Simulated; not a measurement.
# C3H9InO: a spread of methods and bases, part 2 of 2

Gaussian basis; the settings change from run to run.

## 6. MP2/def2-mTZVP

Options: a grid of angular degree 11.

in.yaml

```yaml
crystal:
  periodic: [false, false, false]
  atoms:
    - {symbol: C, position_ang: [-1.733228, 0.939028, 1.363983]}
    - {symbol: O, position_ang: [-0.694698, 0.010107, 1.366944]}
    - {symbol: In, position_ang: [0.502904, -0.361946, -0.197233]}
    - {symbol: C, position_ang: [-0.006088, 0.844250, -1.894942]}
    - {symbol: C, position_ang: [1.909209, -1.864236, 0.370168]}
    - {symbol: H, position_ang: [-1.574191, 1.703872, 2.137204]}
    - {symbol: H, position_ang: [-1.854402, 1.470498, 0.406146]}
    - {symbol: H, position_ang: [-2.693194, 0.450819, 1.583631]}
    - {symbol: H, position_ang: [0.634050, 0.622333, -2.748212]}
    - {symbol: H, position_ang: [-1.045971, 0.662354, -2.171387]}
    - {symbol: H, position_ang: [0.098241, 1.899157, -1.635537]}
    - {symbol: H, position_ang: [1.700392, -2.161133, 1.397535]}
    - {symbol: H, position_ang: [1.828586, -2.734507, -0.282639]}
    - {symbol: H, position_ang: [2.928371, -1.480588, 0.304330]}
basis:
  gaussian: {orbitals: def2-mTZVP, final_grid: {core_spheres: 5, valence_spheres: 4, degree: 11}}
hamiltonian: {xc: {name: HF}}
correlation: {method: mp2}
output: {forces: true}
```

The run is started by

```
$ dft run in.yaml --threads 4 --pin off --events-out ev --progress --plain --max-ram 10444MiB
```

Standard output (excerpt; [...] marks lines left out):

```text
Functional definition: HF
  name "HF"
  cite "Fock, Z. Phys. 61, 126 (1930) doi:10.1007/BF01340294"
  parent pbe
[...]
1501 factors; integrals over basis functions are off by at most 1.1e-3 eV
[...]
mean field -10420.71085103 eV, -382.9540603637 hartree, gradient 9.8e-7 eV, S^2 0.000000; 0 other end points of the search recorded, 0 dependent functions left out
8 core orbitals not correlated: weight in the atoms' cores, before any rotation towards them, 1.000 or more for the frozen orbitals, at most 0.000 for the correlated occupied ones
reference -10420.71085103 eV, -382.9540603637 hartree; 20, 20 occupied and 116, 116 virtual orbitals, 1501 factors
second order -20.16564636 eV of doubles, -0.00000000 eV of singles
[...]
Total energy: -10440.87649739 eV, -383.6951341986 hartree
Atom 0 at    -1.733228     0.939028     1.363983 Å, force    -0.804480     0.700368     0.041630 eV/Å
[...]
Atom 4 at     1.909209    -1.864236     0.370168 Å, force     0.085547    -0.062473    -0.026352 eV/Å
Atom 5 at    -1.574191     1.703872     2.137204 Å, force     0.017183    -0.094241    -0.064870 eV/Å
Atom 6 at    -1.854402     1.470498     0.406146 Å, force     0.038064    -0.067070     0.075006 eV/Å
Atom 7 at    -2.693194     0.450819     1.583631 Å, force     0.113702     0.013691    -0.017227 eV/Å
Atom 8 at     0.634050     0.622333    -2.748212 Å, force    -0.061469     0.052069     0.011456 eV/Å
Atom 9 at    -1.045971     0.662354    -2.171387 Å, force     0.062997     0.026501    -0.015776 eV/Å
Atom 10 at     0.098241     1.899157    -1.635537 Å, force    -0.008500    -0.048550    -0.049424 eV/Å
Atom 11 at     1.700392    -2.161133     1.397535 Å, force     0.032685    -0.000799    -0.059728 eV/Å
Atom 12 at     1.828586    -2.734507    -0.282639 Å, force     0.045684     0.021385     0.066552 eV/Å
Atom 13 at     2.928371    -1.480588     0.304330 Å, force    -0.036160    -0.071821     0.022362 eV/Å
Dipole moment:     0.193166     0.024861    -0.441400 e Å
```

It took 1.7 s on 4 threads of AMD EPYC 9R45, shared host.

Largest force 1.067 eV/Å, dipole 2.32 D.

## 7. PBE0-DH/x2c-TZVPPall

This run has charge +1, multiplicity 2, coordinates scaled by 1.05.

in.yaml

```yaml
crystal:
  periodic: [false, false, false]
  atoms:
    - {symbol: C, position_ang: [-1.819890, 0.985980, 1.432182]}
    - {symbol: O, position_ang: [-0.729433, 0.010612, 1.435291]}
    - {symbol: In, position_ang: [0.528049, -0.380043, -0.207094]}
    - {symbol: C, position_ang: [-0.006392, 0.886462, -1.989689]}
    - {symbol: C, position_ang: [2.004669, -1.957448, 0.388676]}
    - {symbol: H, position_ang: [-1.652900, 1.789066, 2.244064]}
    - {symbol: H, position_ang: [-1.947122, 1.544023, 0.426453]}
    - {symbol: H, position_ang: [-2.827854, 0.473360, 1.662812]}
    - {symbol: H, position_ang: [0.665752, 0.653450, -2.885623]}
    - {symbol: H, position_ang: [-1.098269, 0.695472, -2.279956]}
    - {symbol: H, position_ang: [0.103153, 1.994115, -1.717314]}
    - {symbol: H, position_ang: [1.785411, -2.269189, 1.467412]}
    - {symbol: H, position_ang: [1.920015, -2.871232, -0.296771]}
    - {symbol: H, position_ang: [3.074789, -1.554618, 0.319546]}
basis:
  gaussian: {orbitals: x2c-TZVPPall}
total_charge: 1
magnetization: {spin_polarized: true, initial_magnetization: 1}
hamiltonian: {xc: {name: PBE0-DH}}
```

Same command.

Standard output (excerpt; [...] marks lines left out):

```text
Functional definition: PBE0-DH
  name "PBE0-DH"
  cite "Brémond & Adamo, J. Chem. Phys. 135, 024106 (2011) doi:10.1063/1.3604569"
  cite "Perdew, Burke & Ernzerhof, Phys. Rev. Lett. 77, 3865 (1996) doi:10.1103/PhysRevLett.77.3865"
[...]
2049 factors; integrals over basis functions are off by at most 1.1e-3 eV
[...]
mean field -165306.89566722 eV, -6074.9163667320 hartree, gradient 2.7e-6 eV, S^2 0.757228; 3 other end points of the search recorded, 0 dependent functions left out
22 core orbitals not correlated: weight in the atoms' cores, before any rotation towards them, 1.000 or more for the frozen orbitals, at most 0.000 for the correlated occupied ones
reference -165306.89569182 eV, -6074.9163676360 hartree; 20, 19 occupied and 268, 269 virtual orbitals, 2049 factors
second order -34.25417636 eV of doubles, -0.00000000 eV of singles
Total energy: -165311.17746386 eV, -6075.0737198563 hartree
Relativity: scalar
```

It took 23 s on 4 threads of AMD EPYC 9R45, shared host; peak memory 1.7 GiB.

⟨S²⟩ 0.757.

## 8. LC-wPBE/STO-3G

Options: a grid of angular degree 11, relativity set to none, high accuracy.

in.yaml

```yaml
crystal:
  periodic: [false, false, false]
  atoms:
    - {symbol: C, position_ang: [-1.733228, 0.939028, 1.363983]}
    - {symbol: O, position_ang: [-0.694698, 0.010107, 1.366944]}
    - {symbol: In, position_ang: [0.502904, -0.361946, -0.197233]}
    - {symbol: C, position_ang: [-0.006088, 0.844250, -1.894942]}
    - {symbol: C, position_ang: [1.909209, -1.864236, 0.370168]}
    - {symbol: H, position_ang: [-1.574191, 1.703872, 2.137204]}
    - {symbol: H, position_ang: [-1.854402, 1.470498, 0.406146]}
    - {symbol: H, position_ang: [-2.693194, 0.450819, 1.583631]}
    - {symbol: H, position_ang: [0.634050, 0.622333, -2.748212]}
    - {symbol: H, position_ang: [-1.045971, 0.662354, -2.171387]}
    - {symbol: H, position_ang: [0.098241, 1.899157, -1.635537]}
    - {symbol: H, position_ang: [1.700392, -2.161133, 1.397535]}
    - {symbol: H, position_ang: [1.828586, -2.734507, -0.282639]}
    - {symbol: H, position_ang: [2.928371, -1.480588, 0.304330]}
basis:
  gaussian: {orbitals: STO-3G, final_grid: {core_spheres: 5, valence_spheres: 4, degree: 11}}
hamiltonian: {xc: {name: LC-wPBE}, pseudopotentials: {relativity: none}}
accuracy: high
```

The command is unchanged.

Standard output (excerpt; [...] marks lines left out):

```text
Functional definition: LC-wPBE
  name "LC-wPBE"
  cite "Vydrov & Scuseria, J. Chem. Phys. 125, 234109 (2006) doi:10.1063/1.2409292"
  cite "Heyd & Scuseria, J. Chem. Phys. 120, 7274 (2004) doi:10.1063/1.1668634"
  cite "Ernzerhof & Perdew, J. Chem. Phys. 109, 3313 (1998) doi:10.1063/1.476928"
  cite "Perdew, Burke & Ernzerhof, Phys. Rev. Lett. 77, 3865 (1996) doi:10.1103/PhysRevLett.77.3865"
  parent pbe
[...]
1156 factors; integrals over basis functions are off by at most 3.9e-9 eV
418 factors; integrals over basis functions are off by at most 1.3e-9 eV
[...]
mean field -159913.02646039 eV, -5876.6953294767 hartree, gradient 6.4e-8 eV, S^2 0.000000; 0 other end points of the search recorded, 0 dependent functions left out
reference -159913.02646039 eV, -5876.6953294767 hartree; 42, 42 occupied and 14, 14 virtual orbitals, 1156 factors
Total energy: -159913.02646039 eV, -5876.6953294767 hartree
```

Wall time 0.5 s (4 threads of AMD EPYC 9R45, shared host).

## 9. B3LYP/def2-mTZVPP

Set apart from the defaults: multiplicity 3, finite nuclei, D3(BJ) dispersion.

in.yaml, as its differences from that of step 8:

```diff
@@ -18,4 +18,5 @@
 basis:
-  gaussian: {orbitals: STO-3G, final_grid: {core_spheres: 5, valence_spheres: 4, degree: 11}}
-hamiltonian: {xc: {name: LC-wPBE}, pseudopotentials: {relativity: none}}
-accuracy: high
+  gaussian: {orbitals: def2-mTZVPP, nuclear_model: gaussian}
+magnetization: {spin_polarized: true, initial_magnetization: 2}
+hamiltonian: {xc: {name: B3LYP}, dispersion: d3bj}
+output: {forces: true}
```

Same command.

Standard output (excerpt; [...] marks lines left out):

```text
Functional definition: B3LYP
  name "B3LYP"
  cite "Stephens, Devlin, Chabalowski & Frisch, J. Phys. Chem. 98, 11623 (1994) doi:10.1021/j100096a001"
  cite "Becke, Phys. Rev. A 38, 3098 (1988) doi:10.1103/PhysRevA.38.3098"
  cite "Lee, Yang & Parr, Phys. Rev. B 37, 785 (1988) doi:10.1103/PhysRevB.37.785"
  cite "Vosko, Wilk & Nusair, Can. J. Phys. 58, 1200 (1980) doi:10.1139/p80-159"
[...]
1618 factors; integrals over basis functions are off by at most 1.3e-3 eV
[...]
mean field -10477.97173685 eV, -385.0583591050 hartree, gradient 2.4e-6 eV, S^2 2.007445; 8 other end points of the search recorded, 0 dependent functions left out
[...]
reference -10477.97208878 eV, -385.0583720381 hartree; 29, 27 occupied and 133, 135 virtual orbitals, 1618 factors
Total energy: -10478.41674168 eV, -385.0747127308 hartree
[...]
Atom 4 at     1.909209    -1.864236     0.370168 Å, force     1.107649    -0.672880    -0.083989 eV/Å
Atom 5 at    -1.574191     1.703872     2.137204 Å, force     0.172785     0.032162     0.094699 eV/Å
Atom 6 at    -1.854402     1.470498     0.406146 Å, force     0.332406    -0.019236     0.124246 eV/Å
Atom 7 at    -2.693194     0.450819     1.583631 Å, force     0.130538    -0.065364     0.133762 eV/Å
Atom 8 at     0.634050     0.622333    -2.748212 Å, force     0.171853    -0.292652     0.253007 eV/Å
Atom 9 at    -1.045971     0.662354    -2.171387 Å, force     0.094316    -0.186760     0.088476 eV/Å
Atom 10 at     0.098241     1.899157    -1.635537 Å, force     0.169121    -0.118427     0.231251 eV/Å
Atom 11 at     1.700392    -2.161133     1.397535 Å, force    -0.151116     0.123623     0.036317 eV/Å
Atom 12 at     1.828586    -2.734507    -0.282639 Å, force    -0.140883     0.112108     0.039978 eV/Å
Atom 13 at     2.928371    -1.480588     0.304330 Å, force    -0.111663    -0.003149     0.087275 eV/Å
Dipole moment:    -0.351504     0.411305    -0.051742 e Å
```

Run time: 10 s. Hardware: 4 threads of AMD EPYC 9R45, shared host; peak memory 0.68 GiB.

Largest force 2.557 eV/Å, dipole 2.61 D, ⟨S²⟩ 2.007.

## 10. The runs in one table

```tsv
level	charge	multiplicity	geometry	functions	energy (eV)	time
PBE0-DH/def2-SVPD	1	2	relaxed	187	-10459.059	11 s
PBE/def2-mTZVP	-1	2	relaxed	144	-10472.878	4.3 s
wB97X-V/def2-TZVP	0	1	shaken	228	-10469.194	3.3 s
PBEsol/ANO-RCC-VTZP	0	1	relaxed	314	-165223.156	4.9 s
MP2/def2-mTZVP	0	1	relaxed	144	-10440.876	1.7 s
PBE0-DH/x2c-TZVPPall	1	2	scaled	310	-165311.177	23 s
LC-wPBE/STO-3G	0	1	relaxed	56	-159913.026	0.5 s
B3LYP/def2-mTZVPP	0	3	relaxed	162	-10478.417	10 s
```

## 11. What came out

The summary covers parts 1 to 2.

| quantity | value |
| --- | --- |
| runs | 8 |
| quickest | LC-wPBE/STO-3G, 0.5 s |
| slowest | PBE0-DH/x2c-TZVPPall, 23 s |
| spread of total energies, same state and geometry | 154782.3 eV |
| dipole, same state and geometry | 2.26 to 2.32 D |

**Reading.** PBE0-DH/x2c-TZVPPall took 46 times as long as LC-wPBE/STO-3G. The jobs differ in tasks and options as well as level. Total energies at one charge and spin differ by 154782 eV between levels, so only differences within one level mean anything. Some of these runs are scalar-relativistic and others not, which shifts the totals of all-electron atoms past neon by several eV an atom and more; core potentials, where a basis has them, take the core out of the total altogether. At the PBE0-D4/def2-TZVP geometry and in the same state, the sound runs without point charges leave forces up to 1.07 eV/Å (MP2/def2-mTZVP).
